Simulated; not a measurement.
# B2W: a closer look at a trial structure, part 2 of 3

This session takes a relaxed cell of B2W and sets out to compute bands, density of states and charges, tighten the relaxation and test it by its phonons.

DFT PBE, scalar-relativistic, plane waves, PAW. The steps go on from the part before.

### Step 4. A stricter relaxation, on the response runs' mesh and smearing

input.yaml

```yaml
crystal:
  lattice:
    - [3.0178772374, 0.0, 0.0]
    - [-1.5089386187, 2.6135583531, 0.0]
    - [0.0, 0.0, 14.0529010415]
  atoms:
    - { symbol: B, position: [0.3333333333, 0.6666666667, 0.977017951] }
    - { symbol: B, position: [0.6666666667, 0.3333333333, 0.477017951] }
    - { symbol: B, position: [0.3333333333, 0.6666666667, 0.522982049] }
    - { symbol: B, position: [0.6666666667, 0.3333333333, 0.022982049] }
    - { symbol: B, position: [0.3333333333, 0.6666666667, 0.75] }
    - { symbol: B, position: [0.6666666667, 0.3333333333, 0.25] }
    - { symbol: B, position: [0.0, 0.0, 0.25] }
    - { symbol: B, position: [0.0, 0.0, 0.75] }
    - { symbol: W, position: [0.3333333333, 0.6666666667, 0.1351463856] }
    - { symbol: W, position: [0.6666666667, 0.3333333333, 0.6351463856] }
    - { symbol: W, position: [0.3333333333, 0.6666666667, 0.3648536144] }
    - { symbol: W, position: [0.6666666667, 0.3333333333, 0.8648536144] }
basis:
  ecutwfc: 420
kpoints:
  mp_grid: { grid: [12, 12, 4] }
hamiltonian:
  xc: pbe
scf:
  occupations: { method: fermi_dirac, width: 0.15 }
output:
  forces: true
  stress: true
  eigenvalues: true
relax:
  adjacent_minimum: "off"
  f_tol: 0.001
  max_steps: 60
  cell: { stress_tol: 0.01 }
```

Command:

```
$ dft run input.yaml --threads 1 --pin off --max-ram 2560MiB --backend cpu --events-out ev --progress --plain --runs-dir out
```

What it wrote:

```text
Warning: RAYON_NUM_THREADS=1 ignored (pool sized by the plan → 1); use --threads N
band count auto-derived: 53 (N_el = 80.0; filled up to band 40; 52 by the electrons, moments and atoms)
[... 9 set-up lines as earlier in the session ...]
Crystal: 12 atoms, lattice volume = 110.841 Å³
Basis set: ecut = 420 eV, 2123 PW (Γ), exchange–correlation on 48×48×192 points (8 copies of the dense FFT grid, shifted against one another)
Bands: 53, of which v1, the nominal top of the filled ones, is band 40 counted from 1 (39 counted from 0)
[... 2 set-up lines as earlier in the session ...]
k-points: 57 of 576
[... 8 set-up lines as earlier in the session ...]
SCF iter   1: F=—  HF=-42790.813582 eV  |F-HF|=—  |Δ(HF+E_count)|=         —  Δρ=7.19e-3  dr2=1.70e-1  ethr=1.77e-3  ⟨swp⟩=5.8  Hψ=12315  notcnv=0
preconditioner: auto → Kerker (q_TF=auto, 2.584 Å⁻¹)  [metal: Δε(μ)=0.057 eV  Ē_g=8.830 eV  σ=0.150 eV  W_gap=0.09  n_scr=40 (ndim 8)  ℏωp=24.4 eV  f_vac=0.000  D(μ)=3.15/eV (n_scr^D=10)]
SCF iter   2: F=—  HF=-42790.797428 eV  |F-HF|=—  |Δ(HF+E_count)|=   1.62e-2  Δρ=4.32e-3  dr2=7.43e-2  ethr=2.12e-4  ⟨swp⟩=1.0  Hψ=3477  notcnv=0
SCF iter   3: F=—  HF=-42790.785274 eV  |F-HF|=—  |Δ(HF+E_count)|=   1.22e-2  Δρ=6.62e-4  dr2=1.95e-3  ethr=9.28e-5  ⟨swp⟩=2.0  Hψ=3858  notcnv=0
SCF iter   4: F=—  HF=-42790.785020 eV  |F-HF|=—  |Δ(HF+E_count)|=   2.54e-4  Δρ=1.63e-4  dr2=3.65e-5  ethr=2.44e-6  ⟨swp⟩=2.0  Hψ=4110  notcnv=0
SCF iter   5: F=—  HF=-42790.784973 eV  |F-HF|=—  |Δ(HF+E_count)|=   4.67e-5  Δρ=4.06e-5  dr2=4.67e-6  ethr=4.56e-8  ⟨swp⟩=2.1  Hψ=4379  notcnv=0
SCF iter   6: F=—  HF=-42790.784973 eV  |F-HF|=—  |Δ(HF+E_count)|=   4.95e-7  Δρ=1.21e-5  dr2=1.85e-7  ethr=5.84e-9  ⟨swp⟩=2.1  Hψ=3988  notcnv=0
SCF iter   7: F=-42790.784973 eV  HF=-42790.784973 eV  |F-HF|=1.19e-9  |Δ(HF+E_count)|=   2.49e-8  Δρ=1.70e-6  dr2=2.44e-9  ethr=1.25e-10  ⟨swp⟩=7.7  Hψ=11471  notcnv=0
SCF 1 converged in 7 iterations: F = -42790.784973 eV  dr2 = 2.44e-9
relax step   1: F+E_penalty+E_count = -42790.78497253 eV  Δ(F+E_penalty+E_count) = +0.000e0 eV  max|allowed force component| = 3.251e-2 eV/Å  Δτ_max = 0.0000 Å  P = +0.191 GPa  Ω = 110.841 Å³  (7 SCF iters, dr2 threshold 1.00e-7 eV, accepted)
Crystal: 12 atoms, lattice volume = 110.938 Å³
Initial density: handed on by an earlier stage of this run
Initial wavefunctions: those handed on with the density
iter 1 solved again at ethr=1.49e-7 eV; its pass at ethr=3.10e-3 eV (dr2=1.19e-4 eV) is discarded
SCF iter   1: F=—  HF=-42790.785152 eV  |F-HF|=—  |Δ(HF+E_count)|=         —  Δρ=2.25e-4  dr2=1.17e-4  ethr=1.49e-7  ⟨swp⟩=2.3  Hψ=12655  notcnv=0
preconditioner: auto → Kerker (q_TF=auto, 2.584 Å⁻¹)  [metal: Δε(μ)=0.065 eV  Ē_g=8.841 eV  σ=0.150 eV  W_gap=0.11  n_scr=40 (ndim 8)  ℏωp=24.4 eV  f_vac=0.000  D(μ)=3.21/eV (n_scr^D=10)]
SCF iter   2: F=—  HF=-42790.785100 eV  |F-HF|=—  |Δ(HF+E_count)|=   5.24e-5  Δρ=1.32e-4  dr2=5.13e-5  ethr=1.46e-7  ⟨swp⟩=1.0  Hψ=3021  notcnv=0
SCF iter   3: F=—  HF=-42790.785091 eV  |F-HF|=—  |Δ(HF+E_count)|=   8.89e-6  Δρ=1.95e-5  dr2=1.72e-6  ethr=6.41e-8  ⟨swp⟩=2.0  Hψ=3457  notcnv=0
iter 4 did not close the SCF: its close was put off for the readings that it lacked (scf_convergence_deferred on its scf_iter line)
SCF iter   4: F=-42790.785090 eV  HF=-42790.785091 eV  |F-HF|=1.64e-8  |Δ(HF+E_count)|=   3.75e-7  Δρ=5.45e-6  dr2=4.20e-8  ethr=2.15e-9  ⟨swp⟩=2.0  Hψ=3707  notcnv=0
iter 5 did not close the SCF: its close was put off for the readings that it lacked (scf_convergence_deferred on its scf_iter line)
SCF iter   5: F=-42790.785091 eV  HF=-42790.785091 eV  |F-HF|=6.55e-11  |Δ(HF+E_count)|=   4.28e-9  Δρ=1.36e-6  dr2=2.23e-9  ethr=5.25e-11  ⟨swp⟩=2.0  Hψ=4410  notcnv=0
SCF iter   6: F=-42790.785091 eV  HF=-42790.785091 eV  |F-HF|=0.00e0  |Δ(HF+E_count)|=  2.91e-10  Δρ=3.02e-7  dr2=1.16e-10  ethr=2.79e-12  ⟨swp⟩=1.5  Hψ=7800  notcnv=0
SCF 2 converged in 6 iterations: F = -42790.785091 eV  dr2 = 1.16e-10
relax step   2: F+E_penalty+E_count = -42790.78509050 eV  Δ(F+E_penalty+E_count) = -1.180e-4 eV  max|allowed force component| = 1.490e-2 eV/Å  Δτ_max = 0.0013 Å  P = -0.110 GPa  Ω = 110.938 Å³  energy of the carried Pulay correction = -1.278e-4 eV  (6 SCF iters, dr2 threshold 3.71e-7 eV, accepted)
Crystal: 12 atoms, lattice volume = 110.902 Å³
iter 1 solved again at ethr=5.71e-8 eV; its pass at ethr=3.10e-3 eV (dr2=4.57e-5 eV) is discarded
SCF iter   1: F=—  HF=-42790.785225 eV  |F-HF|=—  |Δ(HF+E_count)|=         —  Δρ=1.38e-4  dr2=4.47e-5  ethr=5.71e-8  ⟨swp⟩=1.8  Hψ=10573  notcnv=0
preconditioner: auto → Kerker (q_TF=auto, 2.584 Å⁻¹)  [metal: Δε(μ)=0.061 eV  Ē_g=8.843 eV  σ=0.150 eV  W_gap=0.10  n_scr=40 (ndim 8)  ℏωp=24.4 eV  f_vac=0.000  D(μ)=3.22/eV (n_scr^D=10)]
SCF iter   2: F=—  HF=-42790.785178 eV  |F-HF|=—  |Δ(HF+E_count)|=   4.70e-5  Δρ=8.15e-5  dr2=1.75e-5  ethr=5.59e-8  ⟨swp⟩=1.0  Hψ=3021  notcnv=0
SCF iter   3: F=—  HF=-42790.785175 eV  |F-HF|=—  |Δ(HF+E_count)|=   3.64e-6  Δρ=8.41e-6  dr2=2.03e-7  ethr=2.18e-8  ⟨swp⟩=2.0  Hψ=4138  notcnv=0
iter 4 did not close the SCF: its close was put off for the readings that it lacked (scf_convergence_deferred on its scf_iter line)
SCF iter   4: F=-42790.785175 eV  HF=-42790.785175 eV  |F-HF|=8.16e-9  |Δ(HF+E_count)|=   2.97e-8  Δρ=1.81e-6  dr2=9.80e-9  ethr=2.54e-10  ⟨swp⟩=2.2  Hψ=4572  notcnv=0
iter 5 did not close the SCF: its close was put off for the readings that it lacked (scf_convergence_deferred on its scf_iter line)
SCF iter   5: F=-42790.785175 eV  HF=-42790.785175 eV  |F-HF|=1.12e-9  |Δ(HF+E_count)|=   1.01e-9  Δρ=6.25e-7  dr2=1.39e-9  ethr=1.23e-11  ⟨swp⟩=2.1  Hψ=3631  notcnv=0
SCF iter   6: F=-42790.785175 eV  HF=-42790.785175 eV  |F-HF|=2.18e-11  |Δ(HF+E_count)|=  2.33e-10  Δρ=1.63e-7  dr2=5.29e-11  ethr=1.73e-12  ⟨swp⟩=1.9  Hψ=7741  notcnv=0
SCF 3 converged in 6 iterations: F = -42790.785175 eV  dr2 = 5.29e-11
relax step   3: F+E_penalty+E_count = -42790.78517472 eV  Δ(F+E_penalty+E_count) = -8.421e-5 eV  max|allowed force component| = 3.643e-3 eV/Å  Δτ_max = 0.0006 Å  P = -0.003 GPa  Ω = 110.902 Å³  energy of the carried Pulay correction = -8.073e-5 eV  (6 SCF iters, dr2 threshold 6.76e-8 eV, accepted)
Crystal: 12 atoms, lattice volume = 110.904 Å³
iter 1 solved again at ethr=1.06e-9 eV; its pass at ethr=3.10e-3 eV (dr2=8.51e-7 eV) is discarded
SCF iter   1: F=—  HF=-42790.785215 eV  |F-HF|=—  |Δ(HF+E_count)|=         —  Δρ=2.59e-5  dr2=9.70e-7  ethr=1.06e-9  ⟨swp⟩=2.5  Hψ=12657  notcnv=0
preconditioner: auto → Kerker (q_TF=auto, 2.584 Å⁻¹)  [metal: Δε(μ)=0.062 eV  Ē_g=8.843 eV  σ=0.150 eV  W_gap=0.10  n_scr=40 (ndim 8)  ℏωp=24.4 eV  f_vac=0.000  D(μ)=3.21/eV (n_scr^D=10)]
SCF iter   2: F=—  HF=-42790.785173 eV  |F-HF|=—  |Δ(HF+E_count)|=   4.14e-5  Δρ=1.53e-5  dr2=3.66e-7  ethr=1.06e-9  ⟨swp⟩=1.1  Hψ=3028  notcnv=0
SCF iter   3: F=—  HF=-42790.785173 eV  |F-HF|=—  |Δ(HF+E_count)|=   1.33e-7  Δρ=1.60e-6  dr2=5.54e-9  ethr=4.58e-10  ⟨swp⟩=2.0  Hψ=4185  notcnv=0
iter 4 did not close the SCF: its close was put off for the readings that it lacked (scf_convergence_deferred on its scf_iter line)
SCF iter   4: F=-42790.785173 eV  HF=-42790.785173 eV  |F-HF|=1.53e-10  |Δ(HF+E_count)|=   1.03e-9  Δρ=4.65e-7  dr2=2.52e-10  ethr=6.92e-12  ⟨swp⟩=2.0  Hψ=4290  notcnv=0
iter 5 did not close the SCF: its close was put off for the readings that it lacked (scf_convergence_deferred on its scf_iter line)
SCF iter   5: F=-42790.785173 eV  HF=-42790.785173 eV  |F-HF|=2.18e-11  |Δ(HF+E_count)|=  1.46e-11  Δρ=7.44e-8  dr2=2.33e-11  ethr=1.00e-12  ⟨swp⟩=1.1  Hψ=3025  notcnv=0
SCF iter   6: F=-42790.785173 eV  HF=-42790.785173 eV  |F-HF|=7.28e-12  |Δ(HF+E_count)|=  7.28e-12  Δρ=2.42e-8  dr2=9.33e-13  ethr=1.00e-12  ⟨swp⟩=2.0  Hψ=7626  notcnv=0
SCF 4 converged in 6 iterations: F = -42790.785173 eV  dr2 = 9.33e-13
relax step   4: F+E_penalty+E_count = -42790.78517332 eV  Δ(F+E_penalty+E_count) = +1.398e-6 eV  max|allowed force component| = 1.215e-3 eV/Å  Δτ_max = 0.0002 Å  P = -0.005 GPa  Ω = 110.904 Å³  energy of the carried Pulay correction = -8.360e-5 eV  (6 SCF iters, dr2 threshold 2.04e-9 eV, accepted)
iter 1 solved again at ethr=2.31e-10 eV; its pass at ethr=3.10e-3 eV (dr2=1.85e-7 eV) is discarded
SCF iter   1: F=—  HF=-42790.785218 eV  |F-HF|=—  |Δ(HF+E_count)|=         —  Δρ=8.72e-6  dr2=2.27e-7  ethr=2.31e-10  ⟨swp⟩=3.0  Hψ=13174  notcnv=0
preconditioner: auto → Kerker (q_TF=auto, 2.584 Å⁻¹)  [metal: Δε(μ)=0.062 eV  Ē_g=8.843 eV  σ=0.150 eV  W_gap=0.10  n_scr=40 (ndim 8)  ℏωp=24.4 eV  f_vac=0.000  D(μ)=3.22/eV (n_scr^D=10)]
SCF iter   2: F=—  HF=-42790.785177 eV  |F-HF|=—  |Δ(HF+E_count)|=   4.11e-5  Δρ=5.31e-6  dr2=1.03e-7  ethr=2.31e-10  ⟨swp⟩=1.6  Hψ=3854  notcnv=0
SCF iter   3: F=—  HF=-42790.785177 eV  |F-HF|=—  |Δ(HF+E_count)|=   1.82e-8  Δρ=8.26e-7  dr2=2.87e-9  ethr=1.28e-10  ⟨swp⟩=2.0  Hψ=3841  notcnv=0
iter 4 did not close the SCF: its close was put off for the readings that it lacked (scf_convergence_deferred on its scf_iter line)
SCF iter   4: F=-42790.785177 eV  HF=-42790.785177 eV  |F-HF|=6.55e-11  |Δ(HF+E_count)|=  3.86e-10  Δρ=2.05e-7  dr2=1.06e-10  ethr=3.59e-12  ⟨swp⟩=2.0  Hψ=4109  notcnv=0
iter 5 did not close the SCF: its close was put off for the readings that it lacked (scf_convergence_deferred on its scf_iter line)
SCF iter   5: F=-42790.785177 eV  HF=-42790.785177 eV  |F-HF|=0.00e0  |Δ(HF+E_count)|=  7.28e-12  Δρ=7.38e-8  dr2=9.50e-12  ethr=1.00e-12  ⟨swp⟩=1.0  Hψ=3022  notcnv=0
iter 6 did not close the SCF: its close was put off for the readings that it lacked (scf_convergence_deferred on its scf_iter line)
SCF iter   6: F=-42790.785177 eV  HF=-42790.785177 eV  |F-HF|=1.46e-11  |Δ(HF+E_count)|=  1.46e-11  Δρ=1.55e-8  dr2=2.71e-13  ethr=1.00e-12  ⟨swp⟩=1.0  Hψ=3021  notcnv=0
iter 7 did not close the SCF: its close was put off for the readings that it lacked (scf_convergence_deferred on its scf_iter line)
SCF iter   7: F=-42790.785177 eV  HF=-42790.785177 eV  |F-HF|=1.46e-11  |Δ(HF+E_count)|=  7.28e-12  Δρ=3.97e-9  dr2=2.47e-14  ethr=1.00e-12  ⟨swp⟩=1.0  Hψ=3021  notcnv=0
SCF iter   8: F=-42790.785177 eV  HF=-42790.785177 eV  |F-HF|=0.00e0  |Δ(HF+E_count)|=    0.00e0  Δρ=8.83e-10  dr2=1.17e-15  ethr=1.00e-12  ⟨swp⟩=1.3  Hψ=6344  notcnv=0
SCF 5 converged in 8 iterations: F = -42790.785177 eV  dr2 = 1.17e-15
relax step   5: F+E_penalty+E_count = -42790.78517702 eV  Δ(F+E_penalty+E_count) = -3.694e-6 eV  max|allowed force component| = 7.692e-4 eV/Å  Δτ_max = 0.0001 Å  P = +0.001 GPa  Ω = 110.902 Å³  energy of the carried Pulay correction = -8.007e-5 eV  (8 SCF iters, dr2 threshold 3.19e-10 eV, accepted)
Initial wavefunctions: pseudopotential atomic-orbital guess (no wavefunctions were taken with the density)
iter 1 solved again at ethr=5.13e-8 eV; its pass at ethr=3.10e-3 eV (dr2=4.10e-5 eV) is discarded
SCF iter   1: F=—  HF=-42790.785281 eV  |F-HF|=—  |Δ(HF+E_count)|=         —  Δρ=4.87e-5  dr2=5.55e-8  ethr=5.13e-8  ⟨swp⟩=3.9  Hψ=20601  notcnv=0
SCF iter   2: F=—  HF=-42790.785245 eV  |F-HF|=—  |Δ(HF+E_count)|=   3.52e-5  Δρ=2.47e-5  dr2=1.42e-8  ethr=6.93e-11  ⟨swp⟩=2.9  Hψ=6161  notcnv=0
SCF iter   3: F=—  HF=-42790.785247 eV  |F-HF|=—  |Δ(HF+E_count)|=   1.43e-6  Δρ=3.62e-7  dr2=2.32e-11  ethr=1.78e-11  ⟨swp⟩=1.0  Hψ=3021  notcnv=0
iter 4 did not close the SCF: its close was put off for the readings that it lacked (scf_convergence_deferred on its scf_iter line)
SCF iter   4: F=-42790.785247 eV  HF=-42790.785247 eV  |F-HF|=2.18e-11  |Δ(HF+E_count)|=  1.09e-10  Δρ=1.30e-7  dr2=4.44e-12  ethr=1.00e-12  ⟨swp⟩=1.4  Hψ=3060  notcnv=0
iter 5 did not close the SCF: its close was put off for the readings that it lacked (scf_convergence_deferred on its scf_iter line)
SCF iter   5: F=-42790.785247 eV  HF=-42790.785247 eV  |F-HF|=1.46e-11  |Δ(HF+E_count)|=  1.46e-11  Δρ=3.10e-8  dr2=4.53e-13  ethr=1.00e-12  ⟨swp⟩=1.0  Hψ=3021  notcnv=0
iter 6 did not close the SCF: its close was put off for the readings that it lacked (scf_convergence_deferred on its scf_iter line)
SCF iter   6: F=-42790.785247 eV  HF=-42790.785247 eV  |F-HF|=7.28e-12  |Δ(HF+E_count)|=  1.46e-11  Δρ=1.05e-8  dr2=7.54e-14  ethr=1.00e-12  ⟨swp⟩=1.0  Hψ=3021  notcnv=0
iter 7 did not close the SCF: its close was put off for the readings that it lacked (scf_convergence_deferred on its scf_iter line)
SCF iter   7: F=-42790.785247 eV  HF=-42790.785247 eV  |F-HF|=4.37e-11  |Δ(HF+E_count)|=  1.46e-11  Δρ=5.10e-9  dr2=2.41e-14  ethr=1.00e-12  ⟨swp⟩=1.0  Hψ=3021  notcnv=0
SCF iter   8: F=-42790.785247 eV  HF=-42790.785247 eV  |F-HF|=2.91e-11  |Δ(HF+E_count)|=  7.28e-12  Δρ=9.92e-10  dr2=7.26e-16  ethr=1.00e-12  ⟨swp⟩=4.1  Hψ=9782  notcnv=0
SCF 6 converged in 8 iterations: F = -42790.785247 eV  dr2 = 7.26e-16
relax step   6: F+E_penalty+E_count = -42790.78524689 eV  Δ(F+E_penalty+E_count) = -6.988e-5 eV  max|allowed force component| = 7.747e-4 eV/Å  Δτ_max = 0.0000 Å  P = +0.002 GPa  Ω = 110.902 Å³  stress off target by 8.55e-3 GPa  SCF on the basis re-selected at this cell (its energy is not comparable with the rows above)  (8 SCF iters)
basis re-selected at this cell: Δ(F+E_penalty+E_count) = -6.988e-5 eV, ΔP = +0.001 GPa vs the last step (what re-selecting the basis moved, of the pressure what is left beyond the Pulay correction that the steps carried, after the strain that the cell walked since its last selection, with what the two solves' SCF thresholds leave and, on support functions, any second-order correction that the steps lacked; it is no measure of the basis error at this ecutwfc). This SCF's stress stands 8.55e-3 GPa from its target on what of the cell is left free (relax.cell.stress_tol is 1.00e-2 GPa) and its largest allowed force component is 7.75e-4 eV/Å (relax.f_tol is 1.00e-3 eV/Å): within both
SCF converged after 8 iterations
Free energy (F): -42790.785247 eV
Harris-Foulkes:  -42790.785247 eV  (|F-HF|=2.91e-11)
Internal energy: -42790.542420 eV  (E = F + TS)
E sigma→0 (E₀):  -42790.663833 eV
Entropy (-TS):   -0.242827 eV (-20.236 meV/atom)
Fermi energy:    18.898477 eV
--- Per-component energies (eV) ---
  E_band       = -308.090533
  E_kinetic    = 2211.865030
  E_local      = -3173.496807  (includes V_loc(G=0)·N_el)
  E_nonlocal   = 89.475177
  E_hartree    = 1179.492930
  E_xc         = -1333.267213
  E_vxc        = -1271.635793  (∫ρ·V_xc dr)
  E_paw        = -34879.779731  (= ΣΔE_a)
  E_vpaw       = -523.283756  (= ΣTr[D̂ρ^β])
  E_aug_tail   = -0.000245  (compensation charges beyond the density's cutoff)
  E_ewald      = -6884.831562
  E_smearing   = -0.242827  (= −TS)
  E_closure    = 0.000000  (closes the sum)
  Σ components = -42790.785247   (vs F -42790.785247, Δ=0.00e0)
--- Forces (eV/Å), atoms counted from 1 ---
  atom   1  B      0.00000000    -0.00000000    -0.00022644
  atom   2  B     -0.00000000     0.00000000    -0.00022644
  atom   3  B      0.00000000    -0.00000000     0.00022644
  atom   4  B     -0.00000000     0.00000000     0.00022644
  atom   5  B      0.00000000     0.00000000     0.00000000
  atom   6  B      0.00000000    -0.00000000    -0.00000000
  atom   7  B     -0.00000000     0.00000000     0.00000000
  atom   8  B      0.00000000    -0.00000000    -0.00000000
  atom   9  W      0.00000000     0.00000000    -0.00077469
  atom  10  W      0.00000000    -0.00000000    -0.00077469
  atom  11  W     -0.00000000     0.00000000     0.00077469
  atom  12  W      0.00000000    -0.00000000     0.00077469
  max |Σ_I F_I| component: 4.22e-17 eV/Å
--- Stress (GPa, compression-positive) ---
        0.007213       0.000000      -0.000000
        0.000000       0.007213       0.000000
       -0.000000       0.000000      -0.008554
  P = ⅓ Tr σ = 0.0020 GPa (0.020 kbar)
--- Band table (eV; the first three rows and the last of 57) ---
  k-point 0: bands = ["-55.6879", "-55.6878", "-55.6840", "-55.6839", "-20.2195", "-20.2041", "-20.0914", "-20.0754", "-19.7167", "-19.7167", "-19.7156", "-19.7156", "-19.7061", "-19.7061", "-19.7051", "-19.7051", "3.6422", "3.9294", "5.8580", "6.8115", "8.7894", "10.2662", "11.8889", "13.0206", "14.4808", "14.4808", "14.5283", "14.5283", "14.8788", "15.2673", "16.4129", "16.4129", "16.5537", "16.5537", "16.9887", "16.9887", "17.0502", "17.3994", "17.4790", "17.4790", "18.2078", "18.2078", "19.3201", "19.3201", "19.6340", "19.6340", "19.7373", "19.7373", "21.3455", "21.3455", "22.4926", "22.4926", "23.1188"]
  k-point 1: bands = ["-55.6879", "-55.6878", "-55.6840", "-55.6839", "-20.2175", "-20.2066", "-20.0888", "-20.0776", "-19.7165", "-19.7165", "-19.7158", "-19.7158", "-19.7060", "-19.7060", "-19.7052", "-19.7052", "3.6773", "3.8782", "5.9807", "6.6376", "9.0098", "10.0105", "12.1120", "12.8811", "14.4878", "14.4878", "14.5214", "14.5214", "14.9434", "15.2147", "16.4180", "16.4180", "16.5087", "16.5087", "17.0813", "17.0813", "17.1024", "17.3484", "17.4221", "17.4221", "18.2991", "18.2991", "18.9872", "18.9872", "19.7966", "19.7966", "19.8388", "19.8388", "21.4714", "21.4714", "22.2877", "22.2877", "23.2364"]
  k-point 2: bands = ["-55.6879", "-55.6879", "-55.6839", "-55.6839", "-20.2123", "-20.2123", "-20.0829", "-20.0829", "-19.7162", "-19.7162", "-19.7162", "-19.7162", "-19.7056", "-19.7056", "-19.7056", "-19.7056", "3.7700", "3.7700", "6.2874", "6.2874", "9.4978", "9.4978", "12.5296", "12.5296", "14.5048", "14.5048", "14.5048", "14.5048", "15.0846", "15.0846", "16.4468", "16.4468", "16.4468", "16.4468", "17.2260", "17.2260", "17.2648", "17.2648", "17.2648", "17.2648", "18.5770", "18.5770", "18.5770", "18.5770", "19.8924", "19.8924", "19.8924", "19.8924", "21.8459", "21.8459", "21.8459", "21.8459", "23.5091"]
  k-point 56: bands = ["-55.6483", "-55.6483", "-55.6445", "-55.6445", "-20.1099", "-20.1099", "-20.0998", "-20.0998", "-20.0976", "-20.0976", "-20.0920", "-20.0920", "-20.0828", "-20.0828", "-19.9821", "-19.9821", "8.2141", "8.2141", "8.2215", "8.2215", "9.4352", "9.4352", "10.6294", "10.6294", "11.2105", "11.2105", "12.1240", "12.1240", "13.7611", "13.7611", "13.9131", "13.9131", "14.5866", "14.5866", "15.2073", "15.2073", "16.4033", "16.4033", "18.8877", "18.8877", "20.2131", "20.2131", "20.3405", "20.3405", "21.5361", "21.5361", "22.0869", "22.0869", "23.6500", "23.6500", "24.2667", "24.2667", "25.1234"]
--- Relaxed structure (5 steps of the walk, 5 accepted, 1 SCFs on fresh bases) ---
  F+E_penalty+E_count = -42790.78524689 eV   max|allowed force component| = 7.747e-4 eV/Å   (the final SCF, on the basis selected at the relaxed cell)
  cell:  # Å, volume = 110.9016 Å³
    - [3.0173592690961475, -1.935955861689084e-33, -8.469806894889743e-34]
    - [-1.5086796345480737, 2.61310977938171, 3.483716289674362e-20]
    - [-3.9440092744409925e-33, 1.8731672938340534e-19, 14.065436182283184]
  atoms:
    - { symbol: B, position: [0.3333333333333333, 0.6666666666666666, 0.977165816230454] }
    - { symbol: B, position: [0.6666666666666666, 0.3333333333333333, 0.4771658162304541] }
    - { symbol: B, position: [0.3333333333333333, 0.6666666666666666, 0.5228341837695459] }
    - { symbol: B, position: [0.6666666666666666, 0.3333333333333333, 0.022834183769545907] }
    - { symbol: B, position: [0.3333333333333333, 0.6666666666666666, 0.75] }
    - { symbol: B, position: [0.6666666666666666, 0.3333333333333333, 0.25] }
    - { symbol: B, position: [2.6782463289135e-34, 3.430562713439764e-34, 0.25] }
    - { symbol: B, position: [1.504632769052528e-34, -2.1666711874356403e-34, 0.75] }
    - { symbol: W, position: [0.3333333333333333, 0.6666666666666666, 0.1350626958435922] }
    - { symbol: W, position: [0.6666666666666666, 0.3333333333333333, 0.6350626958435921] }
    - { symbol: W, position: [0.3333333333333333, 0.6666666666666666, 0.36493730415640785] }
    - { symbol: W, position: [0.6666666666666666, 0.3333333333333333, 0.8649373041564078] }
```

It took 2.5 min on 1 thread of Intel Xeon Platinum 8259CL at 2.50GHz (Skylake/Cascade Lake), shared host; peak memory 0.6 GiB.

The steps of the relaxation:

```
step  E - E(step 1) (eV/cell)  largest force component (eV/Å)  pressure (GPa)  volume (Å³)
   1                   0.0000                          0.0325            0.19       110.84
   2                  -0.0001                          0.0149           -0.11       110.94
   3                  -0.0002                          0.0036            0.00       110.90
   4                  -0.0002                          0.0012           -0.01       110.90
   5                  -0.0002                          0.0008            0.00       110.90
   6                  -0.0003                          0.0008            0.00       110.90
```

Step 1 is the start. Step 6 repeats the geometry before it on a plane-wave basis chosen anew for that cell, so its energy need not be comparable with the rows above.

|  | before | after | change |
| --- | --- | --- | --- |
| a (Å) | 3.018 | 3.017 | 0.0 % |
| b (Å) | 3.018 | 3.017 | 0.0 % |
| c (Å) | 14.053 | 14.065 | +0.1 % |
| volume (Å³/atom) | 9.24 | 9.24 | +0.1 % |
| shortest distance (Å) | 1.742 | 1.742 | 0.0 % |
| space group (0.01 Å) | P6_3/mmc | P6_3/mmc | same |

The run keeps the 24 symmetry operations of the start, so it could not have lowered the symmetry.

(Continued in part 3 of 3.)
